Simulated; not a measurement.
# W3N4: a frozen normal mode

Aim: for W3N4, freeze in mode 1 at growing amplitude.

Method: DFT PBEsol, scalar-relativistic, plane waves, PAW.

2 further runs of the same task are left out: 2 set aside as unsound or not needed. Runs told in other sessions of the task aren't counted.

## (1) Starting point

It takes space group Pm-3m (No. 221, cubic). The conventional cell has a = 4.180 Å, b = 4.180 Å, c = 4.180 Å, α = 90.00°, β = 90.00°, γ = 90.00°. W (site symmetry 4/mmm) has 6 N at 2.09 Å in its first shell of neighbours. N (site symmetry m-3m) has 6 W at 2.09 Å in its first shell of neighbours. Around N (site symmetry 4/mmm) lie 4 W at 2.09 Å.

Coordinates:

```xyz
7
Lattice="4.1799 0.0000 0.0000 0.0000 4.1799 0.0000 0.0000 0.0000 4.1799" Properties=species:S:1:pos:R:3 pbc="T T T"
W     2.0899    2.0899    0.0000
W     0.0000    2.0899    2.0899
W     2.0899    0.0000    2.0899
N     2.0899    2.0899    2.0899
N     2.0899    0.0000    0.0000
N     0.0000    2.0899    0.0000
N     0.0000    0.0000    2.0899
```

This cell was relaxed beforehand with the same method: volume 10.43 Å³/atom, gap on the mesh none (metal).

## (2) The reference cell

The reference gives a free energy of -32285.2234 eV, pressure -0.19 GPa, largest force 0.000 eV/Å and gap on the mesh none (metal). It was computed beforehand with the settings of the runs below.

## (3) Next: a frozen normal mode

Mode 1 of the phonon run on this cell, counted from the lowest, is frozen in: each atom moves by x times its row below, so x is the largest displacement.

```
atom     ux     uy      uz
  W1  0.000  0.000   0.390
  W2  0.000  0.000  -0.196
  W3  0.000  0.000  -0.196
  N4  0.000  0.000   1.000
  N5  0.000  0.000  -0.428
  N6  0.000  0.000  -0.428
  N7  0.000  0.000  -0.123
```

## (4) At x = -0.260 Å

input.yaml reads:

```yaml
crystal:
  lattice:
    - [4.1798687717, 0.0, 0.0]
    - [0.0, 4.1798687717, 0.0]
    - [0.0, 0.0, 4.1798687717]
  atoms:
    - { symbol: W, position: [0.5, 0.5, -0.0242771205] }
    - { symbol: W, position: [0.0, 0.5, 0.5121909198] }
    - { symbol: W, position: [0.5, 0.0, 0.5121909198] }
    - { symbol: "N", position: [0.5, 0.5, 0.4377970902] }
    - { symbol: "N", position: [0.5, 0.0, 0.0265954694] }
    - { symbol: "N", position: [0.0, 0.5, 0.0265954694] }
    - { symbol: "N", position: [0.0, 0.0, 0.5076375457] }
basis:
  ecutwfc: 420
kpoints:
  mp_grid: { grid: [10, 10, 10] }
hamiltonian:
  xc: pbesol
scf:
  occupations: { method: gaussian, width: 0.15 }
output:
  forces: true
  stress: true
  eigenvalues: true
```

Command:

```bash
dft run input.yaml --threads 2 --pin off --max-ram 5120MiB --backend cpu --events-out ev --progress --plain --runs-dir out
```

Log, cut to the lines that bear on the results:

```text
Warning: RAYON_NUM_THREADS=2 ignored (pool sized by the plan → 2); use --threads N
[...]
Pseudopotentials: kind: paw
Pseudopotential: W, paw, valence charge 14, recommended cutoff 420 eV (normal), W.paw
Pseudopotential: N, paw, valence charge 5, recommended cutoff 420 eV (normal), N.paw
Functional definition: PBEsol
[...]
Crystal: 7 atoms, lattice volume = 73.028 Å³
Basis set: ecut = 420 eV, 1365 PW (Γ), exchange–correlation on 60×60×60 points (8 copies of the dense FFT grid, shifted against one another)
Bands: 38, of which v1, the nominal top of the filled ones, is band 31 counted from 1 (30 counted from 0)
Symmetry: 8 space group operations
Space group: P4mm (ITA 99), of the structure as read, at distance tolerance 4.2e-5 Å
k-points: 126 of 1000 (time reversal used)
[...]
SCF iter   1: F=—  HF=-32285.474472 eV  |F-HF|=—  |Δ(HF+E_count)|=         —  Δρ=1.48e-2  dr2=1.45e-1  ethr=1.77e-3  ⟨swp⟩=6.2  Hψ=19758  notcnv=0
[...]
SCF iter   6: F=-32285.445978 eV  HF=-32285.445978 eV  |F-HF|=2.28e-8  |Δ(HF+E_count)|=   1.77e-7  Δρ=1.19e-5  dr2=7.52e-8  ethr=1.61e-10  ⟨swp⟩=11.0  Hψ=23917  notcnv=0
[...]
SCF converged after 6 iterations
Free energy (F): -32285.445978 eV
[...]
E sigma→0 (E₀):  -32285.430254 eV
Entropy (-TS):   -0.031448 eV (-4.493 meV/atom)
Fermi energy:    19.011107 eV
[...]
--- Forces (eV/Å), atoms counted from 1 ---
  atom   1  W     -0.00000000     0.00000000    -3.13972437
  atom   2  W      0.00000000     0.00000000     1.30703832
  atom   3  W      0.00000000     0.00000000     1.30703832
  atom   4  N      0.00000000     0.00000000     1.60454407
  atom   5  N     -0.00000000     0.00000000    -0.64295553
  atom   6  N      0.00000000     0.00000000    -0.64295553
  atom   7  N     -0.00000000     0.00000000     0.20702245
[...]
--- Stress (GPa, compression-positive) ---
       -6.326507       0.000000       0.000000
        0.000000      -6.326507       0.000000
        0.000000       0.000000      14.726765
  P = ⅓ Tr σ = 0.6912 GPa (6.912 kbar)
--- Band table (eV; the first three rows and the last of 126) ---
[...]
```

Run time: 5.5 s. Hardware: 2 threads of AMD EPYC 9R45 (Zen 5), shared host; peak memory 0.56 GiB.

## (5) At x = 0.195 Å

input.yaml reads:

```yaml
crystal:
  lattice:
    - [4.1798687717, 0.0, 0.0]
    - [0.0, 4.1798687717, 0.0]
    - [0.0, 0.0, 4.1798687717]
  atoms:
    - { symbol: W, position: [0.5, 0.5, 0.0182078404] }
    - { symbol: W, position: [0.0, 0.5, 0.4908568101] }
    - { symbol: W, position: [0.5, 0.0, 0.4908568101] }
    - { symbol: "N", position: [0.5, 0.5, 0.5466521823] }
    - { symbol: "N", position: [0.5, 0.0, -0.0199466021] }
    - { symbol: "N", position: [0.0, 0.5, -0.0199466021] }
    - { symbol: "N", position: [0.0, 0.0, 0.4942718407] }
basis:
  ecutwfc: 420
kpoints:
  mp_grid: { grid: [10, 10, 10] }
hamiltonian:
  xc: pbesol
scf:
  occupations: { method: gaussian, width: 0.15 }
output:
  forces: true
  stress: true
  eigenvalues: true
```

Command:

```bash
dft run input.yaml --threads 2 --pin off --max-ram 5120MiB --backend cpu --events-out ev --progress --plain --runs-dir out
```

Log, cut to the lines that bear on the results:

```text
[...]
SCF converged after 6 iterations
Free energy (F): -32285.430919 eV
[...]
E sigma→0 (E₀):  -32285.416465 eV
Entropy (-TS):   -0.028908 eV (-4.130 meV/atom)
Fermi energy:    19.094033 eV
[...]
--- Forces (eV/Å), atoms counted from 1 ---
  atom   1  W      0.00000000     0.00000000     2.74725230
  atom   2  W      0.00000000     0.00000000    -1.38344416
  atom   3  W     -0.00000000     0.00000000    -1.38344416
  atom   4  N     -0.00000000     0.00000000    -0.55599358
  atom   5  N      0.00000000     0.00000000     0.36806868
  atom   6  N      0.00000000     0.00000000     0.36806868
  atom   7  N      0.00000000     0.00000000    -0.16058954
[...]
--- Stress (GPa, compression-positive) ---
       -4.684909       0.000000       0.000000
        0.000000      -4.684909       0.000000
        0.000000       0.000000       9.735655
  P = ⅓ Tr σ = 0.1219 GPa (1.219 kbar)
--- Band table (eV; the first three rows and the last of 126) ---
[...]
```

Wall time 5.7 s (2 threads of AMD EPYC 9R45 (Zen 5), shared host); peak memory 0.56 GiB.

## (6) Point x = -0.130 Å

input.yaml reads:

```yaml
crystal:
  lattice:
    - [4.1798687717, 0.0, 0.0]
    - [0.0, 4.1798687717, 0.0]
    - [0.0, 0.0, 4.1798687717]
  atoms:
    - { symbol: W, position: [0.5, 0.5, -0.0121385602] }
    - { symbol: W, position: [0.0, 0.5, 0.5060954599] }
    - { symbol: W, position: [0.5, 0.0, 0.5060954599] }
    - { symbol: "N", position: [0.5, 0.5, 0.4688985451] }
    - { symbol: "N", position: [0.5, 0.0, 0.0132977347] }
    - { symbol: "N", position: [0.0, 0.5, 0.0132977347] }
    - { symbol: "N", position: [0.0, 0.0, 0.5038187729] }
basis:
  ecutwfc: 420
kpoints:
  mp_grid: { grid: [10, 10, 10] }
hamiltonian:
  xc: pbesol
scf:
  occupations: { method: gaussian, width: 0.15 }
output:
  forces: true
  stress: true
  eigenvalues: true
```

Command:

```bash
dft run input.yaml --threads 2 --pin off --max-ram 5120MiB --backend cpu --events-out ev --progress --plain --runs-dir out
```

Log, cut to the lines that bear on the results:

```text
Warning: RAYON_NUM_THREADS=2 ignored (pool sized by the plan → 2); use --threads N
[...]
[... 4 set-up lines as earlier in the session ...]
[...]
Crystal: 7 atoms, lattice volume = 73.028 Å³
Basis set: ecut = 420 eV, 1365 PW (Γ), exchange–correlation on 60×60×60 points (8 copies of the dense FFT grid, shifted against one another)
Bands: 38, of which v1, the nominal top of the filled ones, is band 31 counted from 1 (30 counted from 0)
[... 2 set-up lines as earlier in the session ...]
k-points: 126 of 1000 (time reversal used)
[...]
SCF iter   1: F=—  HF=-32285.399564 eV  |F-HF|=—  |Δ(HF+E_count)|=         —  Δρ=1.68e-2  dr2=1.98e-1  ethr=1.77e-3  ⟨swp⟩=6.3  Hψ=19863  notcnv=0
[...]
SCF iter   7: F=-32285.358196 eV  HF=-32285.358196 eV  |F-HF|=2.33e-10  |Δ(HF+E_count)|=   1.02e-8  Δρ=3.98e-6  dr2=5.92e-9  ethr=1.61e-10  ⟨swp⟩=10.2  Hψ=21000  notcnv=0
[...]
SCF converged after 7 iterations
Free energy (F): -32285.358196 eV
[...]
E sigma→0 (E₀):  -32285.346166 eV
Entropy (-TS):   -0.024060 eV (-3.437 meV/atom)
Fermi energy:    19.151098 eV
[...]
--- Forces (eV/Å), atoms counted from 1 ---
  atom   1  W     -0.00000000     0.00000000    -2.34077964
  atom   2  W      0.00000000     0.00000000     1.25183092
  atom   3  W      0.00000000     0.00000000     1.25183092
  atom   4  N      0.00000000     0.00000000    -0.05385388
  atom   5  N     -0.00000000     0.00000000    -0.10712394
  atom   6  N      0.00000000     0.00000000    -0.10712394
  atom   7  N      0.00000000     0.00000000     0.10523890
[...]
--- Stress (GPa, compression-positive) ---
       -3.073746       0.000000       0.000000
        0.000000      -3.073746       0.000000
        0.000000       0.000000       5.672287
  P = ⅓ Tr σ = -0.1584 GPa (-1.584 kbar)
--- Band table (eV; the first three rows and the last of 126) ---
[...]
```

Wall time 5.8 s (2 threads of AMD EPYC 9R45 (Zen 5), shared host); peak memory 0.56 GiB.

## (7) Point x = 0.065 Å

input.yaml reads:

```yaml
crystal:
  lattice:
    - [4.1798687717, 0.0, 0.0]
    - [0.0, 4.1798687717, 0.0]
    - [0.0, 0.0, 4.1798687717]
  atoms:
    - { symbol: W, position: [0.5, 0.5, 0.0060692801] }
    - { symbol: W, position: [0.0, 0.5, 0.49695227] }
    - { symbol: W, position: [0.5, 0.0, 0.49695227] }
    - { symbol: "N", position: [0.5, 0.5, 0.5155507274] }
    - { symbol: "N", position: [0.5, 0.0, -0.0066488674] }
    - { symbol: "N", position: [0.0, 0.5, -0.0066488674] }
    - { symbol: "N", position: [0.0, 0.0, 0.4980906136] }
basis:
  ecutwfc: 420
kpoints:
  mp_grid: { grid: [10, 10, 10] }
hamiltonian:
  xc: pbesol
scf:
  occupations: { method: gaussian, width: 0.15 }
output:
  forces: true
  stress: true
  eigenvalues: true
```

Command:

```bash
dft run input.yaml --threads 2 --pin off --max-ram 5120MiB --backend cpu --events-out ev --progress --plain --runs-dir out
```

Log, cut to the lines that bear on the results:

```text
Warning: RAYON_NUM_THREADS=2 ignored (pool sized by the plan → 2); use --threads N
[...]
[... 4 set-up lines as earlier in the session ...]
[...]
Crystal: 7 atoms, lattice volume = 73.028 Å³
Basis set: ecut = 420 eV, 1365 PW (Γ), exchange–correlation on 60×60×60 points (8 copies of the dense FFT grid, shifted against one another)
Bands: 38, of which v1, the nominal top of the filled ones, is band 31 counted from 1 (30 counted from 0)
[... 2 set-up lines as earlier in the session ...]
k-points: 126 of 1000 (time reversal used)
[...]
SCF iter   1: F=—  HF=-32285.316874 eV  |F-HF|=—  |Δ(HF+E_count)|=         —  Δρ=1.76e-2  dr2=2.24e-1  ethr=1.77e-3  ⟨swp⟩=6.6  Hψ=19940  notcnv=0
[...]
SCF iter   7: F=-32285.268829 eV  HF=-32285.268829 eV  |F-HF|=2.53e-8  |Δ(HF+E_count)|=   7.45e-8  Δρ=7.63e-6  dr2=3.53e-8  ethr=1.61e-10  ⟨swp⟩=11.0  Hψ=22813  notcnv=0
[...]
SCF converged after 7 iterations
Free energy (F): -32285.268829 eV
[...]
E sigma→0 (E₀):  -32285.255000 eV
Entropy (-TS):   -0.027657 eV (-3.951 meV/atom)
Fermi energy:    19.203078 eV
[...]
--- Forces (eV/Å), atoms counted from 1 ---
  atom   1  W      0.00000000     0.00000000     1.60012737
  atom   2  W      0.00000000     0.00000000    -0.82150769
  atom   3  W     -0.00000000     0.00000000    -0.82150769
  atom   4  N     -0.00000000     0.00000000     0.20791368
  atom   5  N      0.00000000     0.00000000    -0.05764214
  atom   6  N      0.00000000     0.00000000    -0.05764214
  atom   7  N      0.00000000     0.00000000    -0.04972629
[...]
--- Stress (GPa, compression-positive) ---
       -1.498434       0.000000       0.000000
        0.000000      -1.498434       0.000000
        0.000000       0.000000       2.368299
  P = ⅓ Tr σ = -0.2095 GPa (-2.095 kbar)
--- Band table (eV; the first three rows and the last of 126) ---
[...]
```

Run time: 6.2 s. Hardware: 2 threads of AMD EPYC 9R45 (Zen 5), shared host; peak memory 0.56 GiB.

(Continued in part 2 of 2.)
